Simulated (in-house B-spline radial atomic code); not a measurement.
# Ho⁹⁺: excited configurations

How much energy does it take to promote electrons of Ho⁹⁺ to other shells? Each configuration is solved by itself and compared with the reference.

The numbers are computed with in-house B-spline radial atomic code version 1 (Dirac-Hartree-Fock, average of configuration, Fermi nucleus, basis-set limit), except any that are marked as measured or tabulated.

### Step 1. What is computed

```
element       : holmium (Z = 67)
charge        : +9
electrons     : 58
configuration : [Kr] 4d10 4f9 5s2 5p1
Hamiltonian   : Dirac-Coulomb
nucleus       : Fermi, rms radius 5.202 fm
```

Outer shells as boxes (Hund's rule):

[Kr] 4d10 4f9 5s2 5p1
```
[Kr] core
4d [↑↓][↑↓][↑↓][↑↓][↑↓]
4f [↑↓][↑↓][↑ ][↑ ][↑ ][↑ ][↑ ]
5s [↑↓]
5p [↑ ][  ][  ]
```

The boxes draw the filling by Hund's rule, which heavy ions in jj coupling don't follow; these runs average over all states of the configuration.

The run's settings:

```ini
Z = 67
electrons = 58.0
configuration = [Kr] 4d10 4f9 5s2 5p1
hamiltonian = dirac
method = hf
spin_polarised = False
nucleus = fermi
rms_radius = 5.2022
mass_number = 165
atomic_mass = 164.930329116
speed_of_light = 137.035999084
```

The reference is known from an earlier run: -12598.564116 hartree in all. Up to eight levels, counted from the top:

```csv
orbital,occupation,energy (eV),<r> (bohr)
4p3/2,4,-478.33,0.5568
4d3/2,4,-337.55,0.5836
4d5/2,6,-329.82,0.5939
5s1/2,2,-187.56,1.165
5p1/2,0.333333,-164.17,1.244
4f5/2,3.85714,-162.27,0.6851
4f7/2,5.14286,-161.13,0.6915
5p3/2,0.666667,-156.61,1.300
```

### Step 2. Run with [Kr] 4d10 4f9 5s2 6d1

Changes to the settings of step 1:

```diff
@@ -2,3 +2,3 @@
 electrons = 58.0
-configuration = [Kr] 4d10 4f9 5s2 5p1
+configuration = [Kr] 4d10 4f9 5s2 6d1
 hamiltonian = dirac
```

From the run's result record (rounded, not every field):

```text
status: converged
scf [iteration, energy, orbital gradient]:
  - [1, -12530.6440153, 1.75]
  - [2, -12568.7309861, 1.37]
  - [3, -12593.5327966, 0.33]
  - [4, -12595.1268797, 0.116]
  - [5, -12595.1879286, 0.0395]
  - [6, -12595.2080934, 0.01]
  - [7, -12595.2099809, 0.000627]
  - [8, -12595.2099841, 0.000104]
  - [9, -12595.2099842, 7.78e-06]
  - [10, -12595.2099842, 5.21e-07]
energy [hartree]: {"total": -12595.2099842, "kinetic": 13855.6952434, "nuclear": -30775.3758517, "coulomb": 4583.06459994, "exact_exchange": -258.593975875}
breit [hartree]: {"gaunt": 13.56534, "retardation": -1.429232, "frequency_dependence": -0.1992355}
qed [hartree]: {"self_energy": 9.622156, "uehling": -1.624879, "wichmann_kroll": 0.05527036}
recoil [hartree]: 0.02667748
total_with_corrections [hartree]: -12575.1938881
orbitals [hartree, bohr; first row names the columns]:
  - ["name", "occ", "eps", "<r>"]
  - ["1s1/2", 2.0, -2062.2527, 0.020736]
  - ["2s1/2", 2.0, -354.46319, 0.087455]
  - ["2p1/2", 2.0, -336.8588, 0.072984]
  - ["2p3/2", 4.0, -305.28328, 0.080108]
  - ["3s1/2", 2.0, -85.756658, 0.22866]
  - ["3p1/2", 2.0, -78.053403, 0.21879]
  - ["3p3/2", 4.0, -71.335755, 0.23208]
  - ["3d3/2", 4.0, -58.338766, 0.20516]
  - ["3d5/2", 6.0, -56.888493, 0.2093]
  - ["4s1/2", 2.0, -22.58718, 0.51761]
  - ["4p1/2", 2.0, -19.450677, 0.52839]
  - ["4p3/2", 4.0, -17.920663, 0.55666]
  - ["4d3/2", 4.0, -12.751612, 0.58277]
  - ["4d5/2", 6.0, -12.467716, 0.59305]
  - ["4f5/2", 3.8571, -6.3039866, 0.67954]
  - ["4f7/2", 5.1429, -6.261815, 0.6858]
  - ["5s1/2", 2.0, -7.1186342, 1.1535]
  - ["6d3/2", 0.4, -2.4908444, 2.7794]
  - ["6d5/2", 0.6, -2.4734642, 2.8006]
sum_r [bohr^k]: {"-1": 459.3498, "1": 26.03766, "2": 24.44386}
energy_minus_base [hartree]: 3.35413187
energy_minus_base_with_corrections [hartree]: 3.34923706
```

It took 1.5 s on 1 thread, shared host.

energy_minus_base is the energy less that of the reference run.

### Step 3. Configuration [Kr] 4d9 4f9 5s2 5p1 8f1

Changes to the settings of step 2:

```diff
@@ -2,3 +2,3 @@
 electrons = 58.0
-configuration = [Kr] 4d10 4f9 5s2 6d1
+configuration = [Kr] 4d9 4f9 5s2 5p1 8f1
 hamiltonian = dirac
```

Results of the run:

```text
status: converged
scf [iteration, energy, orbital gradient]:
  - [1, -12518.5459541, 1.66]
  - [2, -12561.7725922, 1.45]
  - [3, -12585.6286808, 0.343]
  - [4, -12587.3703063, 0.126]
  - [5, -12587.449909, 0.0469]
  - [6, -12587.4764709, 0.00853]
  - [7, -12587.4774872, 0.000644]
  - [8, -12587.4774904, 0.000101]
  - [9, -12587.4774905, 7.55e-06]
  - [10, -12587.4774905, 4.04e-07]
energy [hartree]: {"total": -12587.4774905, "kinetic": 13848.4822799, "nuclear": -30723.3899138, "coulomb": 4543.62104317, "exact_exchange": -256.190899739}
breit [hartree]: {"gaunt": 13.56217, "retardation": -1.428777, "frequency_dependence": -0.1995252}
qed [hartree]: {"self_energy": 9.623924, "uehling": -1.625095, "wichmann_kroll": 0.0552779}
recoil [hartree]: 0.02669014
total_with_corrections [hartree]: -12567.4628245
orbitals [hartree, bohr; first row names the columns]:
  - ["name", "occ", "eps", "<r>"]
  - ["1s1/2", 2.0, -2063.0502, 0.020736]
  - ["2s1/2", 2.0, -355.27016, 0.08745]
  - ["2p1/2", 2.0, -337.66869, 0.072979]
  - ["2p3/2", 4.0, -306.09135, 0.080101]
  - ["3s1/2", 2.0, -86.486099, 0.22859]
  - ["3p1/2", 2.0, -78.788476, 0.2187]
  - ["3p3/2", 4.0, -72.06562, 0.23197]
  - ["3d3/2", 4.0, -59.073297, 0.20531]
  - ["3d5/2", 6.0, -57.621538, 0.20946]
  - ["4s1/2", 2.0, -23.187145, 0.51586]
  - ["4p1/2", 2.0, -20.028918, 0.52618]
  - ["4p3/2", 4.0, -18.48568, 0.55409]
  - ["4d3/2", 3.6, -13.351348, 0.57814]
  - ["4d5/2", 5.4, -13.064091, 0.58804]
  - ["4f5/2", 3.8571, -6.847995, 0.66176]
  - ["4f7/2", 5.1429, -6.8035186, 0.66746]
  - ["5s1/2", 2.0, -7.5362403, 1.1386]
  - ["5p1/2", 0.33333, -6.6452442, 1.2093]
  - ["5p3/2", 0.66667, -6.3444555, 1.2624]
  - ["8f5/2", 0.42857, -0.96443031, 7.1943]
  - ["8f7/2", 0.57143, -0.96314125, 7.2047]
sum_r [bohr^k]: {"-1": 458.5739, "1": 30.84764, "2": 75.00911}
energy_minus_base [hartree]: 11.0866256
energy_minus_base_with_corrections [hartree]: 11.0803006
```

It took 1.7 s on 1 thread, shared host.

Radial density 4πr²n(r) and radial functions P(r) = rR(r):

```csv
r (bohr),4πr²n,4f7/2,5p3/2,8f7/2
0.00262,21.92,0.0000,0.0053,0.0000
0.00425,40.98,0.0000,0.0129,0.0000
0.00688,66.90,0.0000,0.0300,0.0000
0.0112,89.07,0.0001,0.0666,0.0000
0.0181,89.84,0.0004,0.1325,0.0001
0.0293,81.70,0.0022,0.2236,0.0004
0.0475,106.6,0.0114,0.2730,0.0020
0.0769,113.6,0.0513,0.1237,0.0090
0.125,91.18,0.1899,-0.2594,0.0332
0.202,102.3,0.5236,-0.3299,0.0896
0.327,48.62,1.0100,0.3409,0.1602
0.530,54.56,1.2410,0.4459,0.1404
0.859,18.96,0.9018,-0.6851,-0.0680
1.39,3.839,0.3376,-0.9852,-0.2548
2.26,0.1458,0.0419,-0.2495,0.1648
3.66,0.001219,0.0008,-0.0080,-0.0319
5.93,0.0001386,0.0000,0.0000,-0.0134
9.60,0.1310,0.0001,0.0000,0.3627
15.6,4.195e-05,0.0000,0.0000,0.0065
25.2,2.861e-10,0.0000,0.0000,0.0000
```

Clear maxima of the radial density (full grid of the record): 0.014, 0.060, 0.16, 0.53, 4.7, 7.5 bohr.

### Step 4. [Kr] 4d10 4f8 5s2 5p1 8p1

Changes to the settings of step 3:

```diff
@@ -2,3 +2,3 @@
 electrons = 58.0
-configuration = [Kr] 4d9 4f9 5s2 5p1 8f1
+configuration = [Kr] 4d10 4f8 5s2 5p1 8p1
 hamiltonian = dirac
```

Results of the run:

```text
status: converged
scf [iteration, energy, orbital gradient]:
  - [1, -12531.1795934, 1.75]
  - [2, -12571.8057692, 1.33]
  - [3, -12592.5505257, 0.321]
  - [4, -12594.0434586, 0.117]
  - [5, -12594.1103336, 0.0434]
  - [6, -12594.1355306, 0.00647]
  - [7, -12594.1362501, 0.00174]
  - [8, -12594.136259, 0.00133]
  - [9, -12594.1362597, 0.000851]
  - [10, -12594.1362601, 4.07e-05]
  - [11, -12594.1362601, 8.13e-06]
  - [12, -12594.1362601, 1.03e-06]
  - [13, -12594.1362601, 1.7e-07]
energy [hartree]: {"total": -12594.1362601, "kinetic": 13855.3430851, "nuclear": -30744.9954097, "coulomb": 4552.98401697, "exact_exchange": -257.467952507}
breit [hartree]: {"gaunt": 13.57557, "retardation": -1.430814, "frequency_dependence": -0.1995181}
qed [hartree]: {"self_energy": 9.623491, "uehling": -1.624998, "wichmann_kroll": 0.05527461}
recoil [hartree]: 0.02669063
total_with_corrections [hartree]: -12574.1105617
orbitals [hartree, bohr; first row names the columns]:
  - ["name", "occ", "eps", "<r>"]
  - ["1s1/2", 2.0, -2062.7222, 0.020736]
  - ["2s1/2", 2.0, -354.98758, 0.08746]
  - ["2p1/2", 2.0, -337.37404, 0.072989]
  - ["2p3/2", 4.0, -305.80368, 0.080114]
  - ["3s1/2", 2.0, -86.3366, 0.22867]
  - ["3p1/2", 2.0, -78.630958, 0.21879]
  - ["3p3/2", 4.0, -71.914829, 0.23207]
  - ["3d3/2", 4.0, -58.906519, 0.20516]
  - ["3d5/2", 6.0, -57.457421, 0.2093]
  - ["4s1/2", 2.0, -23.116722, 0.51615]
  - ["4p1/2", 2.0, -19.972281, 0.52651]
  - ["4p3/2", 4.0, -18.430232, 0.55442]
  - ["4d3/2", 4.0, -13.230426, 0.5792]
  - ["4d5/2", 6.0, -12.942912, 0.58919]
  - ["4f5/2", 3.4286, -6.7849287, 0.66334]
  - ["4f7/2", 4.5714, -6.7408625, 0.6691]
  - ["5s1/2", 2.0, -7.4777474, 1.1402]
  - ["5p1/2", 0.33333, -6.5708893, 1.2147]
  - ["5p3/2", 0.66667, -6.2705077, 1.2688]
  - ["8p1/2", 0.33333, -1.4084251, 5.3399]
  - ["8p3/2", 0.66667, -1.381727, 5.4495]
sum_r [bohr^k]: {"-1": 458.8963, "1": 29.01452, "2": 49.17794}
energy_minus_base [hartree]: 4.42785598
energy_minus_base_with_corrections [hartree]: 4.43256342
```

Wall time 2 s (1 thread, shared host).

### Step 5. Run with [Kr] 4d10 4f9 5s2 8p1

Changes to the settings of step 4:

```diff
@@ -2,3 +2,3 @@
 electrons = 58.0
-configuration = [Kr] 4d10 4f8 5s2 5p1 8p1
+configuration = [Kr] 4d10 4f9 5s2 8p1
 hamiltonian = dirac
```

Results of the run:

```text
status: converged
scf [iteration, energy, orbital gradient]:
  - [1, -12529.0352155, 1.75]
  - [2, -12568.4669562, 1.38]
  - [3, -12592.3945505, 0.332]
  - [4, -12594.0057736, 0.118]
  - [5, -12594.0676266, 0.0409]
  - [6, -12594.0903773, 0.00886]
  - [7, -12594.091845, 0.000625]
  - [8, -12594.0918477, 0.000102]
  - [9, -12594.0918478, 7.6e-06]
  - [10, -12594.0918478, 4.58e-07]
energy [hartree]: {"total": -12594.0918478, "kinetic": 13854.6159157, "nuclear": -30762.3808976, "coulomb": 4572.23940106, "exact_exchange": -258.566266915}
breit [hartree]: {"gaunt": 13.56533, "retardation": -1.429215, "frequency_dependence": -0.1992574}
qed [hartree]: {"self_energy": 9.622284, "uehling": -1.624894, "wichmann_kroll": 0.05527089}
recoil [hartree]: 0.026675
total_with_corrections [hartree]: -12574.0756593
orbitals [hartree, bohr; first row names the columns]:
  - ["name", "occ", "eps", "<r>"]
  - ["1s1/2", 2.0, -2062.4482, 0.020736]
  - ["2s1/2", 2.0, -354.65984, 0.087455]
  - ["2p1/2", 2.0, -337.05556, 0.072984]
  - ["2p3/2", 4.0, -305.47996, 0.080108]
  - ["3s1/2", 2.0, -85.94886, 0.22866]
  - ["3p1/2", 2.0, -78.245956, 0.21878]
  - ["3p3/2", 4.0, -71.527968, 0.23207]
  - ["3d3/2", 4.0, -58.531322, 0.20515]
  - ["3d5/2", 6.0, -57.080934, 0.2093]
  - ["4s1/2", 2.0, -22.77495, 0.51757]
  - ["4p1/2", 2.0, -19.638211, 0.52833]
  - ["4p3/2", 4.0, -18.107946, 0.55658]
  - ["4d3/2", 4.0, -12.937591, 0.58267]
  - ["4d5/2", 6.0, -12.653561, 0.59293]
  - ["4f5/2", 3.8571, -6.4892004, 0.67848]
  - ["4f7/2", 5.1429, -6.446935, 0.68471]
  - ["5s1/2", 2.0, -7.2911724, 1.1518]
  - ["8p1/2", 0.33333, -1.380057, 5.3759]
  - ["8p3/2", 0.66667, -1.3525475, 5.4869]
sum_r [bohr^k]: {"-1": 459.1558, "1": 28.68046, "2": 48.77585}
energy_minus_base [hartree]: 4.47226825
energy_minus_base_with_corrections [hartree]: 4.46746581
```

Wall time 1.5 s (1 thread, shared host).

### Step 6. Configuration [Kr] 4d10 4f8 5s2 5p1 8d1

Changes to the settings of step 5:

```diff
@@ -2,3 +2,3 @@
 electrons = 58.0
-configuration = [Kr] 4d10 4f9 5s2 8p1
+configuration = [Kr] 4d10 4f8 5s2 5p1 8d1
 hamiltonian = dirac
```

Results of the run:

```text
status: converged
scf [iteration, energy, orbital gradient]:
  - [1, -12531.0088178, 1.75]
  - [2, -12570.9142539, 1.37]
  - [3, -12592.3434942, 0.318]
  - [4, -12593.8569198, 0.116]
  - [5, -12593.9222837, 0.0423]
  - [6, -12593.9459619, 0.00738]
  - [7, -12593.9467525, 0.000642]
  - [8, -12593.9467542, 0.000116]
  - [9, -12593.9467544, 6.29e-06]
  - [10, -12593.9467544, 2.9e-07]
energy [hartree]: {"total": -12593.9467544, "kinetic": 13855.1194841, "nuclear": -30743.3887887, "coulomb": 4551.78826903, "exact_exchange": -257.465718803}
breit [hartree]: {"gaunt": 13.57512, "retardation": -1.430744, "frequency_dependence": -0.199498}
qed [hartree]: {"self_energy": 9.623443, "uehling": -1.624996, "wichmann_kroll": 0.05527452}
recoil [hartree]: 0.02669024
total_with_corrections [hartree]: -12573.9214674
orbitals [hartree, bohr; first row names the columns]:
  - ["name", "occ", "eps", "<r>"]
  - ["1s1/2", 2.0, -2062.7453, 0.020736]
  - ["2s1/2", 2.0, -355.00856, 0.08746]
  - ["2p1/2", 2.0, -337.39521, 0.072989]
  - ["2p3/2", 4.0, -305.82472, 0.080114]
  - ["3s1/2", 2.0, -86.357332, 0.22867]
  - ["3p1/2", 2.0, -78.651567, 0.21879]
  - ["3p3/2", 4.0, -71.935462, 0.23207]
  - ["3d3/2", 4.0, -58.927427, 0.20516]
  - ["3d5/2", 6.0, -57.478336, 0.2093]
  - ["4s1/2", 2.0, -23.137479, 0.51615]
  - ["4p1/2", 2.0, -19.992972, 0.52651]
  - ["4p3/2", 4.0, -18.4509, 0.55442]
  - ["4d3/2", 4.0, -13.251635, 0.57918]
  - ["4d5/2", 6.0, -12.964123, 0.58917]
  - ["4f5/2", 3.4286, -6.8059499, 0.6633]
  - ["4f7/2", 4.5714, -6.7618847, 0.66906]
  - ["5s1/2", 2.0, -7.4978496, 1.1402]
  - ["5p1/2", 0.33333, -6.6084268, 1.2112]
  - ["5p3/2", 0.66667, -6.3090544, 1.2644]
  - ["8d3/2", 0.4, -1.1847629, 6.0795]
  - ["8d5/2", 0.6, -1.1791002, 6.1099]
sum_r [bohr^k]: {"-1": 458.8724, "1": 29.69475, "2": 58.079}
energy_minus_base [hartree]: 4.61736171
energy_minus_base_with_corrections [hartree]: 4.62165775
```

Wall time 1.7 s (1 thread, shared host).

### Step 7. Configuration [Kr] 4d10 4f8 5s2 5p1 9f1

Changes to the settings of step 6:

```diff
@@ -2,3 +2,3 @@
 electrons = 58.0
-configuration = [Kr] 4d10 4f8 5s2 5p1 8d1
+configuration = [Kr] 4d10 4f8 5s2 5p1 9f1
 hamiltonian = dirac
```

Results of the run:

```text
status: converged
scf [iteration, energy, orbital gradient]:
  - [1, -12530.5942196, 1.75]
  - [2, -12571.0982194, 1.36]
  - [3, -12591.876714, 0.322]
  - [4, -12593.4088268, 0.118]
  - [5, -12593.4824708, 0.0455]
  - [6, -12593.5069413, 0.00547]
  - [7, -12593.5073108, 0.000558]
  - [8, -12593.5073138, 7.24e-05]
  - [9, -12593.5073138, 5.59e-06]
  - [10, -12593.5073138, 3.43e-07]
energy [hartree]: {"total": -12593.5073138, "kinetic": 13854.6762364, "nuclear": -30738.6819948, "coulomb": 4547.95812718, "exact_exchange": -257.459682544}
breit [hartree]: {"gaunt": 13.57486, "retardation": -1.4307, "frequency_dependence": -0.1994984}
qed [hartree]: {"self_energy": 9.623455, "uehling": -1.624998, "wichmann_kroll": 0.0552746}
recoil [hartree]: 0.02668916
total_with_corrections [hartree]: -12573.4822303
orbitals [hartree, bohr; first row names the columns]:
  - ["name", "occ", "eps", "<r>"]
  - ["1s1/2", 2.0, -2062.8157, 0.020736]
  - ["2s1/2", 2.0, -355.07807, 0.08746]
  - ["2p1/2", 2.0, -337.46496, 0.072989]
  - ["2p3/2", 4.0, -305.89433, 0.080113]
  - ["3s1/2", 2.0, -86.424382, 0.22867]
  - ["3p1/2", 2.0, -78.718765, 0.21879]
  - ["3p3/2", 4.0, -72.002541, 0.23207]
  - ["3d3/2", 4.0, -58.994817, 0.20516]
  - ["3d5/2", 6.0, -57.545675, 0.2093]
  - ["4s1/2", 2.0, -23.203867, 0.51615]
  - ["4p1/2", 2.0, -20.059332, 0.52651]
  - ["4p3/2", 4.0, -18.517275, 0.55442]
  - ["4d3/2", 4.0, -13.317847, 0.57917]
  - ["4d5/2", 6.0, -13.030321, 0.58916]
  - ["4f5/2", 3.4286, -6.872339, 0.66312]
  - ["4f7/2", 4.5714, -6.8282662, 0.66887]
  - ["5s1/2", 2.0, -7.5619498, 1.14]
  - ["5p1/2", 0.33333, -6.6722079, 1.2109]
  - ["5p3/2", 0.66667, -6.3726333, 1.2641]
  - ["9f5/2", 0.42857, -0.74240023, 9.5181]
  - ["9f7/2", 0.57143, -0.74152568, 9.53]
sum_r [bohr^k]: {"-1": 458.8021, "1": 33.11947, "2": 118.4761}
energy_minus_base [hartree]: 5.05680227
energy_minus_base_with_corrections [hartree]: 5.06089487
```

It took 1.7 s on 1 thread, shared host.

### Step 8. The excitation energies

| net move | configuration | energy above the reference (eV) | with Breit, QED, recoil (eV) | largest <r> (bohr) |
| --- | --- | --- | --- | --- |
| 5p → 6d | [Kr] 4d10 4f9 5s2 6d1 | 91.271 | 91.137 | 2.80 |
| 4f → 8p | [Kr] 4d10 4f8 5s2 5p1 8p1 | 120.49 | 120.62 | 5.45 |
| 5p → 8p | [Kr] 4d10 4f9 5s2 8p1 | 121.70 | 121.57 | 5.49 |
| 4f → 8d | [Kr] 4d10 4f8 5s2 5p1 8d1 | 125.64 | 125.76 | 6.11 |
| 4f → 9f | [Kr] 4d10 4f8 5s2 5p1 9f1 | 137.60 | 137.71 | 9.53 |
| 4d → 8f | [Kr] 4d9 4f9 5s2 5p1 8f1 | 301.68 | 301.51 | 7.20 |

Quantum defects of the promoted electron, δ = n − ζ/√(−2ε) with ζ = 10 and ε its orbital energy in hartree:

| promotion | δ |
| --- | --- |
| 5p → 6d | 1.510 |
| 4f → 8p | 2.004 |
| 5p → 8p | 1.940 |
| 4f → 8d | 1.494 |
| 4f → 9f | 0.791 |
| 4d → 8f | 0.797 |

What this shows: The lowest of them is 5p → 6d at 91.271 eV and the highest 4d → 8f at 301.68 eV. 1 of them lies more than 2 % above the ionisation threshold that Koopmans' theorem gives (156.61 eV), where such states can decay by emitting an electron. Two partly filled shells share a symmetry and can mix in the average, which may lower the energy, for: 4f → 8p; 4f → 9f; 4d → 8f. These are averages over configurations, without correlation, not spectroscopic levels.
